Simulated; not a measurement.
# ZrSc: a normal mode against strain, part 3 of 3

How does the energy of ZrSc (P-6m2, No. 187; 2 atoms in the cell) change over two coordinates at once? A grid of runs gives the map.

DFT LDA, scalar-relativistic, plane waves, PAW.

## (16) Changing settings: occupations.method fermi_dirac, occupations.width 0.005, scf.algorithm direct_min, lower_state_search off, ecutwfc left out

input.yaml reads:

```yaml
crystal:
  lattice:
    - [3.1449201625, 0.0, 0.0]
    - [-1.5724600813, 2.7235807536, 0.0]
    - [0.0, 0.0, 4.9444872086]
  atoms:
    - { symbol: Zr, position: [0.6666666667, 0.3333333333, 0.0] }
    - { symbol: Sc, position: [0.0, 0.0, 0.5] }
kpoints:
  mp_grid: { grid: [18, 18, 10] }
hamiltonian:
  xc: lda
  pseudopotentials: { kind: paw }
scf:
  occupations: { method: fermi_dirac, width: 0.005 }
  algorithm: direct_min
  lower_state_search: "off"
output:
  forces: true
  eigenvalues: true
  stress: true
```

Started as:

```
dft run input.yaml --threads 1 --pin off --max-ram 2048MiB --backend cpu --events-out ev --progress --plain --runs-dir out
```

The log of the run (excerpt; [...] marks lines left out):

```text
Warning: RAYON_NUM_THREADS=1 ignored (pool sized by the plan → 1); use --threads N
[...]
Pseudopotentials: kind: paw
Pseudopotential: Zr, paw, valence charge 12, recommended cutoff 420 eV (normal), Zr.paw
Pseudopotential: Sc, paw, valence charge 11, recommended cutoff 420 eV (normal), Sc.paw
Functional definition: SPW92
[...]
Crystal: 2 atoms, lattice volume = 42.352 Å³
Basis set: ecut = 420 eV, 833 PW (Γ)
[...]
  atom   2  Sc     0.00000000     0.00000000    -0.00000000
[...]
--- Stress (GPa, compression-positive) ---
        3.444184      -0.000000      -0.000000
       -0.000000       3.444184       0.000000
       -0.000000       0.000000       3.340320
  P = ⅓ Tr σ = 3.4096 GPa (34.096 kbar)
--- Band table (eV; the first three rows and the last of 222) ---
  k-point 0: bands = ["-35.5179", "-35.2641", "-14.6679", "-14.1814", "-14.1814", "-13.2704", "-12.9218", "-12.9218", "7.5095", "10.4132", "14.2529", "14.2529", "14.4520", "14.7037", "15.1072", "15.1072"]
[...]
```

Wall time 55 s (1 thread of Arm Neoverse N1, shared host); peak memory 0.58 GiB.

| run | ending | energy change | pressure (GPa) | gap (eV) | force (eV/Å) | cycles | time |
| --- | --- | --- | --- | --- | --- | --- | --- |
| step 15 | converged | 0 | 3.3 | 0.00 | 0.00 | 7 | 28 s |
| variant | converged | +0.8 meV/atom (σ→0) | 3.4 | 0.00 | 0.00 | 5 | 55 s |

Changing the smearing, solver, search for lower states and cutoff moves the energy by +0.8 meV/atom (σ→0 values). Cost: 5 SCF cycles against 7, 55 s against 28 s.

## (17) Point (−0.106 Å, 1.25 %)

input.yaml reads:

```yaml
crystal:
  lattice:
    - [3.2245383945, 0.0, 0.0]
    - [-1.6122691973, 2.7925321651, 0.0]
    - [0.0, 0.0, 5.0696641]
  atoms:
    - { symbol: Zr, position: [0.6830693826, 0.3333333333, 0.0] }
    - { symbol: Sc, position: [-0.0332838338, 0.0, 0.5] }
basis:
  ecutwfc: 520.0
kpoints:
  mp_grid: { grid: [18, 18, 10] }
hamiltonian:
  xc: lda
  pseudopotentials: { kind: paw }
scf:
  occupations: { method: gaussian, width: 0.15 }
output:
  forces: true
  stress: true
  eigenvalues: true
```

Started as:

```
dft run input.yaml --threads 1 --pin off --max-ram 2048MiB --backend cpu --events-out ev --progress --plain --runs-dir out
```

The log of the run (excerpt; [...] marks lines left out):

```text
[...]
SCF converged after 7 iterations
Free energy (F): -6166.463418 eV
[...]
E sigma→0 (E₀):  -6166.445224 eV
Entropy (-TS):   -0.036387 eV (-18.194 meV/atom)
Fermi energy:    11.848543 eV
[...]
--- Forces (eV/Å), atoms counted from 1 ---
  atom   1  Zr    -0.19214481    -0.00701538     0.00000000
  atom   2  Sc     0.19214440     0.00701533     0.00000000
[...]
--- Stress (GPa, compression-positive) ---
       -3.112352      -0.673426       0.000000
       -0.673426      -3.045565       0.000000
        0.000000       0.000000      -2.645235
  P = ⅓ Tr σ = -2.9344 GPa (-29.344 kbar)
--- Band table (eV; the first three rows and the last of 984) ---
  k-point 0: bands = ["-36.7903", "-36.5503", "-15.8634", "-15.5091", "-15.5011", "-14.5805", "-14.2718", "-14.2583", "6.5161", "9.4809", "13.0465", "13.0695", "13.1316", "13.4312", "13.8532", "13.9779"]
[...]
```

Run time: 2.2 min. Hardware: 1 thread of Arm Neoverse N1, shared host; peak memory 1.2 GiB.

Energy on the map's scale: 31 meV.

## (18) Point (−0.106 Å, −1.25 %)

Changes to input.yaml since step 17:

```diff
@@ -2,5 +2,5 @@
   lattice:
-    - [3.2245383945, 0.0, 0.0]
-    - [-1.6122691973, 2.7925321651, 0.0]
-    - [0.0, 0.0, 5.0696641]
+    - [3.1449201625, 0.0, 0.0]
+    - [-1.5724600813, 2.7235807536, 0.0]
+    - [0.0, 0.0, 4.9444872086]
   atoms:
```

Started as:

```
dft run input.yaml --threads 1 --pin off --max-ram 2048MiB --backend cpu --events-out ev --progress --plain --runs-dir out
```

The log of the run (excerpt; [...] marks lines left out):

```text
[...]
SCF converged after 7 iterations
Free energy (F): -6166.463855 eV
[...]
E sigma→0 (E₀):  -6166.445637 eV
Entropy (-TS):   -0.036436 eV (-18.218 meV/atom)
Fermi energy:    12.950888 eV
[...]
--- Forces (eV/Å), atoms counted from 1 ---
  atom   1  Zr    -0.17358412    -0.01613753     0.00000000
  atom   2  Sc     0.17358636     0.01613722     0.00000000
[...]
--- Stress (GPa, compression-positive) ---
        2.933432      -0.815911       0.000000
       -0.815911       3.034797       0.000000
        0.000000       0.000000       3.641911
  P = ⅓ Tr σ = 3.2034 GPa (32.034 kbar)
--- Band table (eV; the first three rows and the last of 984) ---
  k-point 0: bands = ["-35.5082", "-35.2628", "-14.6706", "-14.1717", "-14.1598", "-13.2678", "-12.9309", "-12.9163", "7.5116", "10.4206", "14.1846", "14.2800", "14.4499", "14.6131", "15.0768", "15.2223"]
[...]
```

Wall time 2.1 min (1 thread of Arm Neoverse N1, shared host); peak memory 1.1 GiB.

On the map this point reads 30 meV.

## (19) Energy over the grid

15 points were computed, 10 more follow by symmetry. Energies in meV, from the relaxed high-symmetry cell:

```
equal normal strain along x, y and z (%) ↓, amplitude of mode 4 (104 cm⁻¹), largest displacement in the unstrained cell (Å) →  −0.212  −0.106  0.000  0.106  0.212
                                                                                                                         2.50     123      76     60     76    123
                                                                                                                         1.25      76      31     15     31     76
                                                                                                                         0.00      58      15      0     15     58
                                                                                                                        −1.25      70      30     17     30     70
                                                                                                                        −2.50     116      80     68     80    116
```

The largest force on an atom (eV/Å) at each point:

| equal normal strain along x, y and z (%) ↓, amplitude of mode 4 (104 cm⁻¹), largest displacement in the unstrained cell (Å) → | −0.212 | −0.106 | 0.000 | 0.106 | 0.212 |
| --- | --- | --- | --- | --- | --- |
| 2.50 | 0.38 | 0.20 | 0.00 | 0.20 | 0.38 |
| 1.25 | 0.37 | 0.19 | 0.00 | 0.19 | 0.37 |
| 0.00 | 0.36 | 0.18 | 0.00 | 0.18 | 0.36 |
| −1.25 | 0.34 | 0.17 | 0.00 | 0.17 | 0.34 |
| −2.50 | 0.31 | 0.16 | 0.00 | 0.16 | 0.31 |

## (20) Outcome

The summary covers parts 1 to 3. Changes of volume or cell count from the first structure of part 1.

| quantity | value |
| --- | --- |
| relaxed cell | a = 3.185 Å, b = 3.185 Å, c = 5.007 Å, α = 90.00°, β = 90.00°, γ = 120.00° |
| space group (0.01 Å) | P-6m2 (No. 187) |
| volume | 21.99 Å³/atom |
| lowest point | (0.000 Å, 0.00 %), 0 meV |
| highest computed point | (−0.212 Å, 2.50 %), 123 meV above the lowest |
| modes | 6 from 0 to 174 cm⁻¹ |
| largest force on an atom (eV/Å) | 0.00 at (0.000 Å, −2.50 %) to 0.38 at (−0.212 Å, 2.50 %); 0.00 at the lowest point |
| time for all points | 25 min on 1 thread, shared host |
| step 11, run with symmetry.detect false, dr2_threshold 1.0e-05, ecutwfc left out (against step 10) | out of time, 5 SCF cycles |
| step 16, run with occupations.method fermi_dirac, occupations.width 0.005, scf.algorithm direct_min, lower_state_search off, ecutwfc left out (against step 15) | +0.8 meV/atom |

What this shows: The relaxed volume is 8.6 % smaller than at the start. No mode of this cell is imaginary beyond 10 cm⁻¹; other wave vectors were not probed. The lowest computed point is at (0.000 Å, 0.00 %), which is the relaxed high-symmetry cell itself. The grid shows no other well, apart from its symmetry copies. The highest computed point, (−0.212 Å, 2.50 %), lies 123 meV above the lowest. Round the minimum the two coordinates are nearly uncoupled. A rigid map gives upper bounds: relaxing the other coordinates can only lower a point.
